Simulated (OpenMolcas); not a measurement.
# Tc³⁺ among point charges: CASSCF and CASPT2 levels and susceptibility, part 2 of 2

Aim: the splitting of the states of Tc³⁺ in the field of 6 point charges, its lowest levels with spin-orbit coupling and its magnetic susceptibility.

OpenMolcas 26.06; ANO-RCC-VTZP, DKH2, active space 4 electrons in 5 orbitals (4d), orbitals: per spin and parity. Surroundings: 6 point charges of -1.7 e arranged as an octahedron (Oh), 2.01 Å from the ion.

### 7 CASPT2: IPEA 0.25, imaginary shift 0.1 (closed shells correlated: 4s 4p)

a.inp

```
>>> COPY JOB001 $Project.JobIph
&CASPT2
Multistate=5 1 2 3 4 5
NoMult
Frozen=8 6
IPEA=0.25
Imaginary=0.1
MaxIter=60
WThr=0.0 0.3 0.05
PrWF=0.5
NoMix
>>> COPY JOB002 $Project.JobIph
&CASPT2
Multistate=45 1 2 3 4 5 6 7 8 9 10 11 12 13 14 15 16 17 18 19 20 21 22
23 24 25 26 27 28 29 30 31 32 33 34 35 36 37 38 39 40 41 42 43 44 45
NoMult
Frozen=8 6
IPEA=0.25
Imaginary=0.1
MaxIter=60
WThr=0.0 0.3 0.05
PrWF=0.5
NoMix
>>> COPY JOB003 $Project.JobIph
&CASPT2
Multistate=50 1 2 3 4 5 6 7 8 9 10 11 12 13 14 15 16 17 18 19 20 21 22
23 24 25 26 27 28 29 30 31 32 33 34 35 36 37 38 39 40 41 42 43 44 45 46
47 48 49 50
NoMult
Frozen=8 6
IPEA=0.25
Imaginary=0.1
MaxIter=60
WThr=0.0 0.3 0.05
PrWF=0.5
NoMix
```

The log of the run:

```text
Orbital specifications:
      -----------------------

      Symmetry species                           1   2
                                                ag  au
      Frozen orbitals                            8   6
      Inactive orbitals                          1   3
      Active orbitals                            5   0
      Secondary orbitals                        22  23
      Deleted orbitals                           0   0
      Number of basis functions                 36  32
Type of calculation                        SS-CASPT2
      Fock operator                              state-specific
      IPEA shift                                 0.25
      Real shift                                 0.00
      Imaginary shift                            0.10
      The input orbitals will be transformed to quasi-canonical
Reference energy:       -4288.7867517912
      E2 (Non-variational):      -0.3288870716
      Shift correction:          -0.0001381236
      E2 (Variational):          -0.3290251952
      Total energy:           -4289.1157769863
      Residual norm:              0.0000006542
      Reference weight:           0.94352
      Contributions to the CASPT2 correlation energy
      Active & Virtual Only:         -0.0394003039
      One Inactive Excited:          -0.1600558791
      Two Inactive Excited:          -0.1294308886
Reference energy:       -4288.7867517911
      E2 (Non-variational):      -0.3289291486
      Shift correction:          -0.0001380539
      E2 (Variational):          -0.3290672025
      Total energy:           -4289.1158189936
      Residual norm:              0.0000006287
      Reference weight:           0.94350
      Contributions to the CASPT2 correlation energy
      Active & Virtual Only:         -0.0393995888
      One Inactive Excited:          -0.1601001870
      Two Inactive Excited:          -0.1294293728
::    CASPT2 Root  1     Total energy:  -4289.11577699
::    CASPT2 Root  2     Total energy:  -4289.11581899
::    CASPT2 Root  3     Total energy:  -4289.07422777
::    CASPT2 Root  4     Total energy:  -4289.07422780
::    CASPT2 Root  5     Total energy:  -4289.07310932
Orbital specifications:
      -----------------------

      Symmetry species                           1   2
                                                ag  au
      Frozen orbitals                            8   6
      Inactive orbitals                          1   3
      Active orbitals                            5   0
      Secondary orbitals                        22  23
      Deleted orbitals                           0   0
      Number of basis functions                 36  32
Type of calculation                        SS-CASPT2
      Fock operator                              state-specific
      IPEA shift                                 0.25
      Real shift                                 0.00
      Imaginary shift                            0.10
      The input orbitals will be transformed to quasi-canonical
Reference energy:       -4288.7395198406
      E2 (Non-variational):      -0.3362063069
      Shift correction:          -0.0001910186
      E2 (Variational):          -0.3363973255
      Total energy:           -4289.0759171662
      Residual norm:              0.0000001372
      Reference weight:           0.94008
      Contributions to the CASPT2 correlation energy
      Active & Virtual Only:         -0.0470904229
      One Inactive Excited:          -0.1577664568
      Two Inactive Excited:          -0.1313494273
Reference energy:       -4288.7395198406
      E2 (Non-variational):      -0.3361924146
      Shift correction:          -0.0001891335
      E2 (Variational):          -0.3363815482
      Total energy:           -4289.0759013887
      Residual norm:              0.0000001356
      Reference weight:           0.94015
      Contributions to the CASPT2 correlation energy
      Active & Virtual Only:         -0.0470656978
      One Inactive Excited:          -0.1577839888
      Two Inactive Excited:          -0.1313427280
::    CASPT2 Root  1     Total energy:  -4289.07591717
::    CASPT2 Root  2     Total energy:  -4289.07590139
::    CASPT2 Root  3     Total energy:  -4289.07586827
::    CASPT2 Root  4     Total energy:  -4289.04484250
::    CASPT2 Root  5     Total energy:  -4289.04496519
::    CASPT2 Root  6     Total energy:  -4289.04549508
::    CASPT2 Root  7     Total energy:  -4289.04549487
::    CASPT2 Root  8     Total energy:  -4289.04620726
::    CASPT2 Root  9     Total energy:  -4289.04292000
::    CASPT2 Root 10     Total energy:  -4289.04263656
::    CASPT2 Root 11     Total energy:  -4289.04261189
::    CASPT2 Root 12     Total energy:  -4289.03588535
::    CASPT2 Root 13     Total energy:  -4289.03528909
::    CASPT2 Root 14     Total energy:  -4289.02168569
::    CASPT2 Root 15     Total energy:  -4289.02181220
::    CASPT2 Root 16     Total energy:  -4289.00886439
::    CASPT2 Root 17     Total energy:  -4289.00890132
::    CASPT2 Root 18     Total energy:  -4289.00898622
::    CASPT2 Root 19     Total energy:  -4289.00142123
::    CASPT2 Root 20     Total energy:  -4289.00063959
::    CASPT2 Root 21     Total energy:  -4289.00063856
::    CASPT2 Root 22     Total energy:  -4288.99520257
::    CASPT2 Root 23     Total energy:  -4288.99520466
::    CASPT2 Root 24     Total energy:  -4288.99480511
::    CASPT2 Root 25     Total energy:  -4288.98679623
::    CASPT2 Root 26     Total energy:  -4288.98671503
::    CASPT2 Root 27     Total energy:  -4288.98626735
::    CASPT2 Root 28     Total energy:  -4288.98626087
::    CASPT2 Root 29     Total energy:  -4288.98643703
::    CASPT2 Root 30     Total energy:  -4288.98263823
Orbital specifications:
      -----------------------

      Symmetry species                           1   2
                                                ag  au
      Frozen orbitals                            8   6
      Inactive orbitals                          1   3
      Active orbitals                            5   0
      Secondary orbitals                        22  23
      Deleted orbitals                           0   0
      Number of basis functions                 36  32
Type of calculation                        SS-CASPT2
      Fock operator                              state-specific
      IPEA shift                                 0.25
      Real shift                                 0.00
      Imaginary shift                            0.10
      The input orbitals will be transformed to quasi-canonical
Reference energy:       -4288.6987183327
      E2 (Non-variational):      -0.3423166001
      Shift correction:          -0.0001993270
      E2 (Variational):          -0.3425159272
      Total energy:           -4289.0412342599
      Residual norm:              0.0000001155
      Reference weight:           0.93805
      Contributions to the CASPT2 correlation energy
      Active & Virtual Only:         -0.0496728747
      One Inactive Excited:          -0.1609831857
      Two Inactive Excited:          -0.1316605397
Reference energy:       -4288.6987183327
      E2 (Non-variational):      -0.3421898549
      Shift correction:          -0.0001964941
      E2 (Variational):          -0.3423863489
      Total energy:           -4289.0411046816
      Residual norm:              0.0000000795
      Reference weight:           0.93817
      Contributions to the CASPT2 correlation energy
      Active & Virtual Only:         -0.0495522107
      One Inactive Excited:          -0.1609993985
      Two Inactive Excited:          -0.1316382457
::    CASPT2 Root  1     Total energy:  -4289.04123426
::    CASPT2 Root  2     Total energy:  -4289.04110468
::    CASPT2 Root  3     Total energy:  -4289.04138466
::    CASPT2 Root  4     Total energy:  -4289.03909960
::    CASPT2 Root  5     Total energy:  -4289.03886614
::    CASPT2 Root  6     Total energy:  -4289.02205006
::    CASPT2 Root  7     Total energy:  -4289.01058268
::    CASPT2 Root  8     Total energy:  -4289.01064326
::    CASPT2 Root  9     Total energy:  -4289.01041878
::    CASPT2 Root 10     Total energy:  -4289.01070259
::    CASPT2 Root 11     Total energy:  -4289.00366685
::    CASPT2 Root 12     Total energy:  -4289.00378129
::    CASPT2 Root 13     Total energy:  -4289.00381798
::    CASPT2 Root 14     Total energy:  -4288.99709305
::    CASPT2 Root 15     Total energy:  -4288.99793851
::    CASPT2 Root 16     Total energy:  -4288.96749721
::    CASPT2 Root 17     Total energy:  -4288.96750927
::    CASPT2 Root 18     Total energy:  -4288.96756874
::    CASPT2 Root 19     Total energy:  -4288.96336272
::    CASPT2 Root 20     Total energy:  -4288.96312006
::    CASPT2 Root 21     Total energy:  -4288.96339630
::    CASPT2 Root 22     Total energy:  -4288.95601448
::    CASPT2 Root 23     Total energy:  -4288.95596080
::    CASPT2 Root 24     Total energy:  -4288.95592219
::    CASPT2 Root 25     Total energy:  -4288.95553125
::    CASPT2 Root 26     Total energy:  -4288.95550922
::    CASPT2 Root 27     Total energy:  -4288.95570874
::    CASPT2 Root 28     Total energy:  -4288.94574592
::    CASPT2 Root 29     Total energy:  -4288.93342599
::    CASPT2 Root 30     Total energy:  -4288.93339638
```

This run took 12 s in all on 1 thread of Arm Neoverse V2, shared host.

SS-CASPT2: lowest energy less the reference's lowest, -0.3290 hartree; reference weights 0.919 to 0.944.

States without spin-orbit coupling:

```csv
state,degeneracy,E (cm-1),free-ion L (%)
5E,2,0,D (100)
3T1,3,8758,H (47)
5T2,3,9205,D (100)
3T1,3,15378,H (44)
3E,2,15559,H (91)
3T2,3,16038,F (52)
1T2,3,16363,G (51)
1E,2,16859,I (73)
3A2,1,17539,F (100)
3A1,1,17670,G (100)
1A1,1,20575,G (41)
3E,2,20641,G (66)
1T2,3,23091,I (61)
1A2,1,23092,I (96)
3T1,3,23458,H (59)
1T1,3,24591,I (48)
3T2,3,25217,H (47)
1E,2,25960,D (56)
3T1,3,26497,F (37)
3E,2,28322,D (67)
3T2,3,28417,G (39)
3T2,3,29154,D (66)
3T1,3,32452,P (40)
1T2,3,32542,I (88)
```

With spin-orbit coupling:

| E (cm-1) | Degeneracy | Label | 2S+1 |
| --- | --- | --- | --- |
| 0 | 1 | A1 | 5 |
| 140 | 3 | T1 | 5 |
| 270 | 2 | E | 5 |
| 350 | 3 | T2 | 5 |
| 440 | 1 | A2 | 5 |
| 8320 | 1 | A1 | 3 |
| 8900 | 3 | T1 | 3 |
| 9040 | 3 | T2 | 5 |
| 9080 | 1 | A1 | 5 |
| 9090 | 3 | T1 | 5 |
| 9370 | 3 | T2 | 3 |
| 9410 | 2 | E | 3 |
| 9730 | 2 | E | 5 |
| 9730 | 3 | T1 | 5 |
| 10100 | 3 | T2 | 5 |
| 15040 | 1 | A1 | 3 |
| 15120 | 3 | T2 | 3 |
| 15420 | 3 | T1 | 3 |
| 15490 | 2 | E | 3 |
| 15850 | 3 | T1 | 3 |
| 16170 | 3 | T2 | 3 |
| 16460 | 3 | T1 | 3 |
| 16510 | 2 | E | 3 |
| 16740 | 3 | T2 | 3 |

Powder χT (cm³ K/mol): 0.05 at 2 K, 0.11 at 5 K, 0.23 at 10 K, 0.45 at 20 K, 1.11 at 50 K, 1.82 at 100 K, 2.16 at 150 K, 2.33 at 200 K, 2.44 at 250 K, 2.50 at 300 K.

A ligand-field fit to the states below 45000 cm-1 gives 10Dq = 9629 cm-1, B = 624 cm-1 and C = 3063 cm-1 (C/B = 4.91), with a deviation of 470 cm-1.

### 8 The methods side by side

A. CASSCF
B. SS-CASPT2, IPEA 0.25, imaginary shift 0.1 (closed shells correlated: 4s 4p)

| method | ground state | first state of that spin (cm-1) | first gap with spin-orbit (cm-1) | χT at 300 K |
| --- | --- | --- | --- | --- |
| A | 5E | 5T2 9311 | 122.2 | 2.55 |
| B | 5E | 5T2 9205 | 143.3 | 2.50 |

### 9 Results

What follows sums up all 2 parts.

```
                                            quantity                                                                        value
                                              method  SS-CASPT2, IPEA 0.25, imaginary shift 0.1 (closed shells correlated: 4s 4p)
                              spin-free ground state                                               5E, 2-fold in its orbital part
first state of the same spin within the active space                                                             5T2 at 9210 cm⁻¹
                                        lowest level                                                                    1-fold A1
                                          next level                                                                   143.3 cm⁻¹
                                         χT at 300 K                                                               2.50 cm³ K/mol
                           effective moment at 300 K                                                                      4.47 μB
```

Cost by method:

```csv
method,time of its own steps,time with the reference
A. CASSCF,22 s,22 s
"B. SS-CASPT2, IPEA 0.25, imaginary shift 0.1, +4s 4p",12 s,33 s
```

Times are of one thread on a shared host.

**Reading.** The spin-free ground state (5E) comes to 100 % from free-ion D terms and keeps the highest spin of the shell. χT at 300 K is 2.50, against 3.01 cm³ K/mol for the spin alone, so spin-orbit coupling lowers it. An active space of the d shell alone favours high spin; real ions in strong fields can be low spin. A ligand-field fit to the states below 45000 cm-1 gives 10Dq = 9629 cm-1, B = 624 cm-1 and C = 3063 cm-1 (C/B = 4.91), with a deviation of 470 cm-1. CASPT2 does not keep the components of a term degenerate, and the means are used. An orbital doublet at a regular site is open to a Jahn-Teller distortion, which this geometry leaves out. The field of point charges can differ much from that of real complexes. With metal d orbitals alone active, the gaps between spin states are rough; where two lie within a few thousand cm-1, their order is open. Point charges carry no covalency, so the field is a model and not that of real ligands.
